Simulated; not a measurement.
**CHGeN+ (doublet): correlated methods under varied settings**

What do other methods and options give for CHGeN+ (doublet) at this geometry, and how long do they take?

Computed with an electronic-structure code, Gaussian basis. Level: the settings change from run to run.

32 further runs of the same task are left out: 2 for a mislabelled method, 16 that didn't finish, 14 set aside as unsound or not needed.

## (1) The geometry

The geometry is a PBE0/def2-TZVP stationary point (not a proven minimum) of the parent state, kept for this charge and spin. No spin-orbit coupling is included. The filled d shell of Ge may be among the frozen orbitals whatever the setting's name suggests; the logs give the count.

4 atoms, charge 1, spin multiplicity 2.

Atoms are counted from 1 here; the program's logs count them from 0.

Bond lengths: Ge1–C2 1.884 Å, Ge1–H4 1.538 Å, C2–N3 1.158 Å. Angles: C2–Ge1–H4 117.5°, Ge1–C2–N3 176.0°.

As a file:

```xyz
4
CHGeN
Ge    0.00000   -0.03587    0.64596
C     0.00000    0.06174   -1.23533
N     0.00000    0.04029   -2.39332
H     0.00000    1.28958    1.42555
```

## (2) BCCD(T)/cc-pVDZ

Contents of in.yaml:

```yaml
crystal:
  periodic: [false, false, false]
  atoms:
    - {symbol: Ge, position_ang: [0.000000, -0.035871, 0.645964]}
    - {symbol: C, position_ang: [0.000000, 0.061740, -1.235333]}
    - {symbol: N, position_ang: [0.000000, 0.040290, -2.393320]}
    - {symbol: H, position_ang: [0.000000, 1.289585, 1.425554]}
basis:
  gaussian: {orbitals: cc-pVDZ}
total_charge: 1
magnetization: {spin_polarized: true, initial_magnetization: 1}
hamiltonian: {xc: {name: B3LYP}}
correlation: {method: bccd_t, electrons: outside_noble_gas}
accuracy: high
output: {forces: true}
```

The run is started by

```
dft run in.yaml --threads 1 --pin off --events-out ev --progress --plain --max-ram 2393MiB
```

What it wrote, shortened:

```text
Functional definition: B3LYP
  name "B3LYP"
  cite "Stephens, Devlin, Chabalowski & Frisch, J. Phys. Chem. 98, 11623 (1994) doi:10.1021/j100096a001"
  cite "Becke, Phys. Rev. A 38, 3098 (1988) doi:10.1103/PhysRevA.38.3098"
  cite "Lee, Yang & Parr, Phys. Rev. B 37, 785 (1988) doi:10.1103/PhysRevB.37.785"
  cite "Vosko, Wilk & Nusair, Can. J. Phys. 58, 1200 (1980) doi:10.1139/p80-159"
[...]
1231 factors; integrals over basis functions are off by at most 4.4e-9 eV
[...]
mean field -59050.43976227 eV, -2170.0636354376 hartree, gradient 7.2e-9 eV, S^2 0.754780; 0 other end points of the search recorded, 0 dependent functions left out
16 core orbitals not correlated: weight in the atoms' cores, before any rotation towards them, 0.999 or more for the frozen orbitals, at most 0.000 for the correlated occupied ones
reference -58989.98100412 eV, -2167.8418170562 hartree; 7, 6 occupied and 37, 38 virtual orbitals, 1231 factors
second order -9.64981140 eV of doubles, -0.43838575 eV of singles
cycle   1  -9.46307976 eV  change    6.2e-1 eV  update   1.2e-1
[...]
cycle  29  -10.00342301 eV  change  -4.4e-10 eV  update   1.1e-9
perturbative correction -0.47396752 eV, -0.0174179851 hartree
[...]
Total energy: -59000.45839466 eV, -2168.2268540565 hartree
Atom 0 at     0.000000    -0.035871     0.645964 Å, force     0.000000    -0.284135     0.014788 eV/Å
Atom 1 at     0.000000     0.061740    -1.235333 Å, force     0.000000     0.045602     3.339979 eV/Å
Atom 2 at     0.000000     0.040290    -2.393320 Å, force     0.000000    -0.057488    -3.554231 eV/Å
Atom 3 at     0.000000     1.289585     1.425554 Å, force     0.000000     0.296021     0.199465 eV/Å
Dipole moment:     0.000000     0.037490     0.888789 e Å
```

Wall time 94 s (1 thread of Intel Xeon at 2.50GHz, shared host); peak memory 0.48 GiB.

From the report: ⟨S²⟩ of the determinant 0.755 (pure doublet: 0.75); correlation -10.4774 eV; largest double amplitude 0.08.

## (3) CCSD on ROHF/cc-pVDZ

Edit in.yaml of step 2 so:

```diff
@@ -10,6 +10,6 @@
 total_charge: 1
-magnetization: {spin_polarized: true, initial_magnetization: 1}
-hamiltonian: {xc: {name: B3LYP}}
-correlation: {method: bccd_t, electrons: outside_noble_gas}
+magnetization: {spin_polarized: false, initial_magnetization: 1}
+correlation: {method: ccsd, electrons: outside_noble_gas}
 accuracy: high
+scf: {lower_state_search: off}
 output: {forces: true}
```

Same command.

What it wrote, shortened:

```text
Functional definition: HF
  name "HF"
  cite "Fock, Z. Phys. 61, 126 (1930) doi:10.1007/BF01340294"
  parent pbe
[...]
1231 factors; integrals over basis functions are off by at most 4.4e-9 eV
[...]
mean field -58990.70192408 eV, -2167.8683103760 hartree, gradient 1.8e-8 eV, S^2 0.750000; 0 other end points of the search recorded, 0 dependent functions left out
16 core orbitals not correlated: weight in the atoms' cores, before any rotation towards them, 0.999 or more for the frozen orbitals, at most 0.000 for the correlated occupied ones
reference -58990.70192408 eV, -2167.8683103760 hartree; 7, 6 occupied and 37, 38 virtual orbitals, 1231 factors
second order -9.02292219 eV of doubles, -0.03214097 eV of singles
cycle   1  -8.97961472 eV  change    7.6e-2 eV  update   9.9e-2
[...]
cycle  28  -9.50083664 eV  change   9.6e-10 eV  update   1.0e-9
[...]
Total energy: -59000.20276072 eV, -2168.2174596827 hartree
Atom 0 at     0.000000    -0.035871     0.645964 Å, force    -0.000000    -0.236969    -0.019434 eV/Å
Atom 1 at     0.000000     0.061740    -1.235333 Å, force     0.000000     0.018838     2.451145 eV/Å
Atom 2 at     0.000000     0.040290    -2.393320 Å, force    -0.000000    -0.037942    -2.612173 eV/Å
Atom 3 at     0.000000     1.289585     1.425554 Å, force    -0.000000     0.256072     0.180462 eV/Å
Dipole moment:    -0.000000     0.037119     0.927504 e Å
Checks for a lower state left out: starts, cluster_reference, orbital_swaps, neighbouring_geometries, increment
```

Run time: 42 s. Hardware: 1 thread of Intel Xeon at 2.50GHz, shared host; peak memory 0.31 GiB.

From the report: correlation -9.5008 eV; T1 0.023; largest double amplitude 0.08.

## (4) BCCD(T) on ROHF/cc-pVDZ

Edit in.yaml of step 3 so:

```diff
@@ -11,5 +11,3 @@
 magnetization: {spin_polarized: false, initial_magnetization: 1}
-correlation: {method: ccsd, electrons: outside_noble_gas}
-accuracy: high
+correlation: {method: bccd_t, electrons: outside_noble_gas}
 scf: {lower_state_search: off}
-output: {forces: true}
```

The command is unchanged.

What it wrote, shortened:

```text
Functional definition: HF
  name "HF"
  cite "Fock, Z. Phys. 61, 126 (1930) doi:10.1007/BF01340294"
  parent pbe
[...]
642 factors; integrals over basis functions are off by at most 1.1e-3 eV
[...]
mean field -58990.70181546 eV, -2167.8683063842 hartree, gradient 2.8e-6 eV, S^2 0.750000; 0 other end points of the search recorded, 0 dependent functions left out
16 core orbitals not correlated: weight in the atoms' cores, before any rotation towards them, 0.999 or more for the frozen orbitals, at most 0.000 for the correlated occupied ones
reference -58990.70181546 eV, -2167.8683063842 hartree; 7, 6 occupied and 37, 38 virtual orbitals, 642 factors
second order -9.02289908 eV of doubles, -0.03214082 eV of singles
cycle   1  -8.99787704 eV  change    5.8e-2 eV  update   9.9e-2
[...]
cycle  14  -9.47327100 eV  change   -1.1e-5 eV  update   7.4e-6
perturbative correction -0.47265998 eV, -0.0173699340 hartree
Total energy: -59000.64774644 eV, -2168.2338126062 hartree
Checks for a lower state left out: stability, starts, cluster_reference, orbital_swaps, neighbouring_geometries, increment
```

Wall time 8 s (1 thread of Intel Xeon at 2.50GHz, shared host).

From the report: correlation -9.9459 eV; largest double amplitude 0.08.

## (5) BCCD(T) on UHF/cc-pVDZ

Edit in.yaml of step 4 so:

```diff
@@ -10,4 +10,3 @@
 total_charge: 1
-magnetization: {spin_polarized: false, initial_magnetization: 1}
+magnetization: {spin_polarized: true, initial_magnetization: 1}
 correlation: {method: bccd_t, electrons: outside_noble_gas}
-scf: {lower_state_search: off}
```

Same command.

What it wrote, shortened:

```text
Functional definition: HF
  name "HF"
  cite "Fock, Z. Phys. 61, 126 (1930) doi:10.1007/BF01340294"
  parent pbe
[...]
642 factors; integrals over basis functions are off by at most 1.1e-3 eV
[...]
mean field -58990.79276959 eV, -2167.8716488870 hartree, gradient 5.8e-6 eV, S^2 0.870484; 12 other end points of the search recorded, 0 dependent functions left out
determinant -58990.79276959 eV, -2167.8716488870 hartree, with singles and doubles -59000.20706941 eV, -2168.2176180242 hartree
determinant -58988.26374559 eV, -2167.7787089693 hartree, with singles and doubles -58997.89123615 eV, -2168.1325127214 hartree
determinant -58988.26006055 eV, -2167.7785735466 hartree, with singles and doubles -58997.80585789 eV, -2168.1293751285 hartree
determinant -58987.74488931 eV, -2167.7596413527 hartree, with singles and doubles -58996.56659948 eV, -2168.0838332217 hartree
determinant -58987.47793447 eV, -2167.7498309431 hartree, with singles and doubles -58995.90178261 eV, -2168.0594016526 hartree
determinant -58987.46273688 eV, -2167.7492724420 hartree, with singles and doubles -58996.62673374 eV, -2168.0860431151 hartree
16 core orbitals not correlated: weight in the atoms' cores, before any rotation towards them, 0.999 or more for the frozen orbitals, at most 0.000 for the correlated occupied ones
reference -58990.79276959 eV, -2167.8716488870 hartree; 7, 6 occupied and 37, 38 virtual orbitals, 642 factors
second order -8.68776819 eV of doubles, -0.00000000 eV of singles
cycle   1  -9.36676979 eV  change    4.8e-2 eV  update   1.9e-2
[...]
cycle  11  -9.38696622 eV  change   -9.5e-6 eV  update   1.4e-5
perturbative correction -0.47247735 eV, -0.0173632222 hartree
Total energy: -59000.65221316 eV, -2168.2339767551 hartree
```

Wall time 87 s (1 thread of Intel Xeon at 2.50GHz, shared host).

From the report: ⟨S²⟩ of the determinant 0.870 (pure doublet: 0.75); correlation -9.8594 eV; largest double amplitude 0.08.

## (6) The runs in one table

```
                              level         correlated  functions  energy (eV)  time
BCCD(T)/cc-pVDZ (on B3LYP orbitals)  outside noble gas         60  -59000.4584  94 s
               CCSD on ROHF/cc-pVDZ  outside noble gas         60  -59000.2028  42 s
            BCCD(T) on ROHF/cc-pVDZ  outside noble gas         60  -59000.6477   8 s
             BCCD(T) on UHF/cc-pVDZ  outside noble gas         60  -59000.6522  87 s
```

## (7) Results

| quantity | value |
| --- | --- |
| runs | 4 |
| quickest | BCCD(T) on ROHF/cc-pVDZ, 8 s |
| slowest | BCCD(T)/cc-pVDZ (on B3LYP orbitals), 94 s |

Total energies in different bases, with other cores or another treatment of relativity can't be set against each other. BCCD(T)/cc-pVDZ (on B3LYP orbitals) took 12 times as long as BCCD(T) on ROHF/cc-pVDZ; the jobs differ in more than the method.
